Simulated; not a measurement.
**Al2O3: N on a O site**

Aim: put N on a O site into a supercell of Al2O3, relax it, and see where its spin, its levels and any extra charge sit.

Program: an electronic-structure code. Level of theory: DFT PBE, scalar-relativistic, plane waves, PAW. These are calculated values, not measurements.

## 1. The system as given

The structure is orthorhombic, space group Cmc2_1 (No. 36). Conventional cell: a = 9.671 Å, b = 5.504 Å, c = 4.925 Å, α = 90.00°, β = 90.00°, γ = 90.00°. Al (site symmetry 1) has 4 O at 1.68 to 1.80 Å as nearest neighbours. O (site symmetry m) has 2 Al at 1.68 Å as nearest neighbours. Around O (site symmetry 1) lie 3 Al at 1.78 to 1.80 Å.

As a file:

```cif
data_structure
_symmetry_space_group_name_H-M 'Cmc2_1'
_symmetry_Int_Tables_number 36
_cell_length_a 9.6711
_cell_length_b 5.5043
_cell_length_c 4.9245
_cell_angle_alpha 90.000
_cell_angle_beta 90.000
_cell_angle_gamma 90.000
_cell_volume 262.15
loop_
_atom_site_label
_atom_site_type_symbol
_atom_site_symmetry_multiplicity
_atom_site_Wyckoff_symbol
_atom_site_fract_x
_atom_site_fract_y
_atom_site_fract_z
_atom_site_occupancy
Al1 Al 8 b 0.33185 0.33952 0.93177 1
O1 O 4 a 0.50000 0.71910 0.48915 1
O2 O 8 b 0.27889 0.37995 0.58752 1
```

The runs take a perfect supercell of 40 atoms; the defect goes to fractional position (0.482, 0.255, 0.737).

## 2. The perfect supercell

Input file input.yaml:

```yaml
crystal:
  lattice:
    - [4.835558, 2.752169, 4.924533]
    - [4.835559, -2.752169, -4.924533]
    - [-4.835559, 8.256506, -4.924533]
  atoms:
    - { symbol: Al, position: [0.984547, 0.36596, 0.686816] }
    - { symbol: Al, position: [0.484547, 0.36596, 0.186816] }
    - { symbol: Al, position: [0.234547, 0.86596, 0.436816] }
    - { symbol: Al, position: [0.734547, 0.86596, 0.936816] }
    - { symbol: Al, position: [0.320855, 0.702268, 0.686816] }
    - { symbol: Al, position: [0.820855, 0.702268, 0.186816] }
    - { symbol: Al, position: [0.570855, 0.202268, 0.436816] }
    - { symbol: Al, position: [0.070855, 0.202268, 0.936816] }
    - { symbol: Al, position: [0.020031, 0.61596, 0.972298] }
    - { symbol: Al, position: [0.520031, 0.61596, 0.472298] }
    - { symbol: Al, position: [0.270031, 0.11596, 0.722298] }
    - { symbol: Al, position: [0.770031, 0.11596, 0.222298] }
    - { symbol: Al, position: [0.356339, 0.952268, 0.972298] }
    - { symbol: Al, position: [0.856339, 0.952268, 0.472298] }
    - { symbol: Al, position: [0.606339, 0.452268, 0.722298] }
    - { symbol: Al, position: [0.106339, 0.452268, 0.222298] }
    - { symbol: O, position: [0.481838, 0.255424, 0.737263] }
    - { symbol: O, position: [0.981838, 0.255424, 0.237263] }
    - { symbol: O, position: [0.731838, 0.755424, 0.487263] }
    - { symbol: O, position: [0.231838, 0.755424, 0.987263] }
    - { symbol: O, position: [0.865742, 0.485125, 0.793094] }
    - { symbol: O, position: [0.365742, 0.485125, 0.293094] }
    - { symbol: O, position: [0.115742, 0.985125, 0.543094] }
    - { symbol: O, position: [0.615742, 0.985125, 0.043094] }
    - { symbol: O, position: [0.307969, 0.927352, 0.793094] }
    - { symbol: O, position: [0.807969, 0.927352, 0.293094] }
    - { symbol: O, position: [0.557969, 0.427352, 0.543094] }
    - { symbol: O, position: [0.057969, 0.427352, 0.043094] }
    - { symbol: O, position: [0.860792, 0.735125, 0.038145] }
    - { symbol: O, position: [0.360792, 0.735125, 0.538145] }
    - { symbol: O, position: [0.110792, 0.235125, 0.788145] }
    - { symbol: O, position: [0.610792, 0.235125, 0.288145] }
    - { symbol: O, position: [0.303019, 0.177352, 0.038145] }
    - { symbol: O, position: [0.803019, 0.177352, 0.538145] }
    - { symbol: O, position: [0.553019, 0.677352, 0.788145] }
    - { symbol: O, position: [0.053019, 0.677352, 0.288145] }
    - { symbol: O, position: [0.887737, 0.005424, 0.893161] }
    - { symbol: O, position: [0.387737, 0.005424, 0.393161] }
    - { symbol: O, position: [0.137737, 0.505424, 0.643161] }
    - { symbol: O, position: [0.637737, 0.505424, 0.143161] }
basis:
  ecutwfc: 420
  fft_grid_basis: typed
kpoints:
  mp_grid: { grid: [2, 2, 2] }
hamiltonian:
  xc: pbe
  pseudopotentials: { kind: paw }
scf:
  occupations: { method: gaussian, width: 0.05 }
output:
  forces: true
  stress: false
  eigenvalues: true
  bader: false
  write_density: true
  volumetric_format: npy
```

Started as:

```
$ dft run input.yaml --threads 4 --pin off --max-ram 10240MiB --backend cpu --events-out ev --progress --plain --runs-dir out
```

Output (excerpt; [...] marks lines left out):

```text
Warning: the atoms were moved onto the symmetric positions of the space group found under crystal.symmetry.tolerance 1.0e-5 (fractional; no operation is sought that the atoms, as they stand in a round, miss by more than twice it, and no atom is moved by as much as it), and the run uses [...]
Warning: RAYON_NUM_THREADS=4 ignored (pool sized by the plan → 4); use --threads N
[...]
Pseudopotentials: kind: paw
Pseudopotential: Al, paw, valence charge 3, recommended cutoff 420 eV (normal), Al.paw
Pseudopotential: O, paw, valence charge 6, recommended cutoff 420 eV (normal), O.paw
Functional definition: PBE
[...]
Crystal: 40 atoms, lattice volume = 524.296 Å³
Basis set: ecut = 420 eV, 10237 PW (Γ), exchange–correlation on 100×100×144 points (8 copies of the dense FFT grid, shifted against one another)
[...]
SCF iter   1: F=—  HF=-22276.408183 eV  |F-HF|=—  |Δ(HF+E_count)|=         —  Δρ=1.42e-3  dr2=6.73e-3  ethr=1.77e-3  ⟨swp⟩=6.0  Hψ=3644  notcnv=0  defer=89
[...]
SCF iter   8: F=-22276.417502 eV  HF=-22276.417502 eV  |F-HF|=3.35e-9  |Δ(HF+E_count)|=   1.55e-7  Δρ=1.19e-6  dr2=8.35e-9  ethr=5.21e-11  ⟨swp⟩=10.7  Hψ=2785  notcnv=0
[...]
SCF converged after 8 iterations
Free energy (F): -22276.417502 eV
[...]
E sigma→0 (E₀):  -22276.417502 eV
Fermi energy:    4.896804 eV
[...]
--- Forces (eV/Å), atoms counted from 1 ---
  atom   1  Al     0.08128860    -0.02563340    -0.02512409
  atom   2  Al     0.08128860    -0.02563340    -0.02512409
  atom   3  Al     0.08128860    -0.02563340    -0.02512409
  atom   4  Al     0.08128860    -0.02563340    -0.02512409
  atom   5  Al    -0.08128860    -0.02563341    -0.02512410
  atom   6  Al    -0.08128860    -0.02563341    -0.02512410
  atom   7  Al    -0.08128860    -0.02563341    -0.02512410
  atom   8  Al    -0.08128860    -0.02563341    -0.02512410
[...]
--- Band table (eV; the first three rows and the last of 6) ---
[...]
```

Run time: 11 s. Hardware: 4 threads of Arm Neoverse N1, shared host; peak memory 1.7 GiB.

[end of part 1 of 4]
